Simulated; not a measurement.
# BeGaH (singlet): correlated methods under varied settings at distance Ga1–Be2 = 3.947 Å, part 2 of 2

Gaussian basis; the settings change from run to run. The steps go on from the part before.

**8. CCSD(T)/cc-pVDZ**

Contents of in.yaml:

```yaml
crystal:
  periodic: [false, false, false]
  atoms:
    - {symbol: Ga, position_ang: [0.000000, 0.000000, 3.084457]}
    - {symbol: Be, position_ang: [0.000000, 0.000000, -0.862543]}
    - {symbol: H, position_ang: [0.000000, 0.000000, -2.221913]}
basis:
  gaussian: {orbitals: cc-pVDZ}
magnetization: {spin_polarized: false}
hamiltonian: {xc: {name: B3LYP}}
correlation: {method: ccsd_t, electrons: valence}
```

Launch:

```
$ dft run in.yaml --threads 1 --pin off --events-out ev --progress --plain --max-ram 2393MiB
```

Standard output:

```text
Functional definition: B3LYP
  name "B3LYP"
  cite "Stephens, Devlin, Chabalowski & Frisch, J. Phys. Chem. 98, 11623 (1994) doi:10.1021/j100096a001"
  cite "Becke, Phys. Rev. A 38, 3098 (1988) doi:10.1103/PhysRevA.38.3098"
  cite "Lee, Yang & Parr, Phys. Rev. B 37, 785 (1988) doi:10.1103/PhysRevB.37.785"
  cite "Vosko, Wilk & Nusair, Can. J. Phys. 58, 1200 (1980) doi:10.1139/p80-159"
  parameter a0 = 0.2
  parameter ax = 0.72
  parameter ac = 0.81
  exchange = (1 - a0 - ax)*slater_x + ax*b88_x + a0*exact_x
  correlation = (1 - ac)*vwn_rpa_c + ac*lyp_c
498 factors; integrals over basis functions are off by at most 8.8e-4 eV
mean field evaluation 1: about -52791.1983 eV, gradient 1.4e1 eV
mean field evaluation 2: about -52791.2558 eV, gradient 1.4e1 eV
mean field evaluation 4: about -52792.6003 eV, gradient 7.9e0 eV
mean field evaluation 8: about -52793.1769 eV, gradient 4.0e-1 eV
mean field evaluation 16: about -52793.1777 eV, gradient 4.5e-5 eV
mean field -52793.17773736 eV, -1940.1134973470 hartree, gradient 5.2e-7 eV, S^2 0.000000; 0 other end points of the search recorded, 0 dependent functions left out; unrestricted orbitals would lower it
mean field evaluation 32: about -52745.0479 eV, gradient 1.8e-1 eV
9 core orbitals not correlated, not the lowest: weight in the atoms' cores, before any rotation towards them, 1.000 or more for the frozen orbitals, at most 0.000 for the correlated occupied ones
reference -52744.08771461 eV, -1938.3094722853 hartree; 9, 9 occupied and 28, 28 virtual orbitals, 498 factors
second order -2.94341122 eV of doubles, -0.33757025 eV of singles
cycle   1  -3.66426002 eV  change   -3.9e-1 eV  update   9.4e-2
cycle   2  -3.96988916 eV  change   -3.1e-1 eV  update   4.4e-2
cycle   3  -4.01012516 eV  change   -4.0e-2 eV  update   2.0e-2
cycle   4  -4.01351977 eV  change   -3.4e-3 eV  update   8.9e-3
cycle   5  -4.01483546 eV  change   -1.3e-3 eV  update   3.6e-3
cycle   6  -4.01382773 eV  change    1.0e-3 eV  update   1.3e-3
cycle   7  -4.01349211 eV  change    3.4e-4 eV  update   3.7e-4
cycle   8  -4.01359811 eV  change   -1.1e-4 eV  update   1.4e-4
cycle   9  -4.01365214 eV  change   -5.4e-5 eV  update   4.1e-5
cycle  10  -4.01362246 eV  change    3.0e-5 eV  update   1.5e-5
cycle  11  -4.01362363 eV  change   -1.2e-6 eV  update   6.7e-6
perturbative correction -0.16630325 eV, -0.0061115317 hartree
Total energy: -52748.26764149 eV, -1938.4630817648 hartree
```

It took 2 s on 1 thread of Arm Neoverse V1, shared host.

From the report: correlation -4.1799 eV; T1 0.015; largest double amplitude 0.28. The orbitals are Kohn-Sham ones, so correlation energy and T1 don't compare with those on Hartree-Fock orbitals.

**9. HF/aug-cc-pVDZ**

Contents of in.yaml:

```yaml
crystal:
  periodic: [false, false, false]
  atoms:
    - {symbol: Ga, position_ang: [0.000000, 0.000000, 3.084457]}
    - {symbol: Be, position_ang: [0.000000, 0.000000, -0.862543]}
    - {symbol: H, position_ang: [0.000000, 0.000000, -2.221913]}
basis:
  gaussian: {orbitals: aug-cc-pVDZ}
magnetization: {spin_polarized: true, initial_magnetization: 0}
hamiltonian: {xc: hf}
output: {orbitals: {seedname: orbitals}}
```

The command is unchanged.

Standard output:

```text
Functional definition: HF
  name "HF"
  cite "Fock, Z. Phys. 61, 126 (1930) doi:10.1007/BF01340294"
  parent pbe
  exchange = exact_x
  correlation = 0
703 factors; integrals over basis functions are off by at most 1.1e-3 eV
mean field evaluation 1: about -52743.0649 eV, gradient 7.1e0 eV
mean field evaluation 2: about -52743.1045 eV, gradient 7.2e0 eV
mean field evaluation 4: about -52744.5441 eV, gradient 1.0e0 eV
mean field evaluation 8: about -52744.5732 eV, gradient 1.5e-3 eV
mean field evaluation 16: about -52744.5726 eV, gradient 2.3e-1 eV
mean field evaluation 32: about -52744.6013 eV, gradient 4.4e-1 eV
mean field evaluation 64: about -52745.0495 eV, gradient 3.1e-2 eV
mean field evaluation 96: about -52745.0472 eV, gradient 1.9e-2 eV
mean field evaluation 128: about -52745.0472 eV, gradient 5.2e-4 eV
mean field -52745.08915489 eV, -1938.3462745369 hartree, gradient 3.5e-6 eV, S^2 0.775437; 5 other end points of the search recorded, 0 dependent functions left out
reference -52745.08915489 eV, -1938.3462745369 hartree; 18, 18 occupied and 50, 50 virtual orbitals, 703 factors
Total energy: -52745.08915489 eV, -1938.3462745369 hartree
```

Run time: 4.1 s. Hardware: 1 thread of Arm Neoverse V1, shared host.

From the report: ⟨S²⟩ of the determinant 0.775 (pure singlet: 0.00). The determinant is far from a pure spin state, so its energy mixes those of several spin states (harmless only where they are near-degenerate, as at dissociation).

**10. NEVPT2(2,7)/cc-pVDZ**

Contents of in.yaml:

```yaml
crystal:
  periodic: [false, false, false]
  atoms:
    - {symbol: Ga, position_ang: [0.000000, 0.000000, 3.084457]}
    - {symbol: Be, position_ang: [0.000000, 0.000000, -0.862543]}
    - {symbol: H, position_ang: [0.000000, 0.000000, -2.221913]}
basis:
  gaussian: {orbitals: cc-pVDZ}
correlation: {method: sc_nevpt2, electrons: outside_noble_gas, active_space: {window: {electrons: 2, orbitals: 7}}}
output: {forces: true}
```

The command is unchanged.

Standard output:

```text
Functional definition: HF
  name "HF"
  cite "Fock, Z. Phys. 61, 126 (1930) doi:10.1007/BF01340294"
  parent pbe
  exchange = exact_x
  correlation = 0
498 factors; integrals over basis functions are off by at most 8.8e-4 eV
mean field evaluation 1: about -52742.8518 eV, gradient 1.1e1 eV
mean field evaluation 2: about -52742.9013 eV, gradient 1.1e1 eV
mean field evaluation 4: about -52744.4863 eV, gradient 1.5e0 eV
mean field evaluation 8: about -52744.5122 eV, gradient 1.9e-3 eV
mean field evaluation 16: about -52742.2223 eV, gradient 5.8e0 eV
mean field -52744.51217505 eV, -1938.3250709185 hartree, gradient 7.2e-7 eV, S^2 0.000000; 1 other end points of the search recorded, 0 dependent functions left out; unrestricted orbitals would lower it
reference -52744.51217505 eV, -1938.3250709185 hartree; 18, 18 occupied and 28, 28 virtual orbitals, 498 factors
state -52745.49906943 eV, -1938.3613386184 hartree
state -52745.49906943 eV, -1938.3613386184 hartree; corrected -52747.06190109 eV, -1938.4187716224 hartree
the calculation of the forces begins
Total energy: -52747.06190109 eV, -1938.4187716224 hartree
Atom 0 at     0.000000     0.000000     3.084457 Å, force    -0.000000     0.000000    -0.824262 eV/Å
Atom 1 at     0.000000     0.000000    -0.862543 Å, force     0.000000    -0.000000     0.744161 eV/Å
Atom 2 at     0.000000     0.000000    -2.221913 Å, force     0.000000    -0.000000     0.080101 eV/Å
Dipole moment:     0.000000    -0.000000     0.481590 e Å
```

Wall time 10 s (1 thread of Arm Neoverse V1, shared host).

From the report: 25 determinants; active occupations 1.78, 0.20, 0.01, 0.01, 0.00, 0.00, 0.00.

**11. All runs side by side**

Where basis and cores are those of an earlier FCI/cc-pVDZ run (-52747.8166 eV), and the state is the same kind, the miss against it is given. † marks a result that the program doubts.

| level | correlated | functions | energy (eV) | from FCI (meV) | time |
| --- | --- | --- | --- | --- | --- |
| NEVPT2(2,2)/6-31G* (excited root 1 of an average) | outside noble gas | 52 | -52738.9903 |  | 2.7 s |
| CISDT/6-31G | outside noble gas | 40 | -52738.5883 |  | 0.96 s |
| NEVPT2(2,3)/def2-mTZVP | outside noble gas | 50 | -52747.5030 |  | 2.5 s |
| CCSDT on RHF/STO-3G (beside a point charge) † | outside noble gas | 24 | -52130.8219 |  | 6 s |
| CISD/cc-pVDZ | all | 46 | -52747.9702 |  | 22 s |
| CCSD(T) on RHF/cc-pVDZ | outside noble gas | 46 | -52747.7740 | 42.7 | 1.5 s |
| CCSD(T)/cc-pVDZ (on B3LYP orbitals) | valence | 46 | -52748.2676 |  | 2 s |
| HF/aug-cc-pVDZ |  | 68 | -52745.0892 |  | 4.1 s |
| NEVPT2(2,7)/cc-pVDZ | outside noble gas | 46 | -52747.0619 | 754.7 | 10 s |

**12. Outcome**

This closing draws on all 2 parts.

| quantity | value |
| --- | --- |
| runs | 9 |
| quickest | CISDT/6-31G, 0.96 s |
| slowest | CISD/cc-pVDZ, 22 s |

In words: Total energies in different bases, with other cores or another treatment of relativity can't be set against each other. CISD/cc-pVDZ took 23 times as long as CISDT/6-31G; the jobs differ in more than the method. Among the correlated runs with a miss given, it spans +43 to +755 meV.
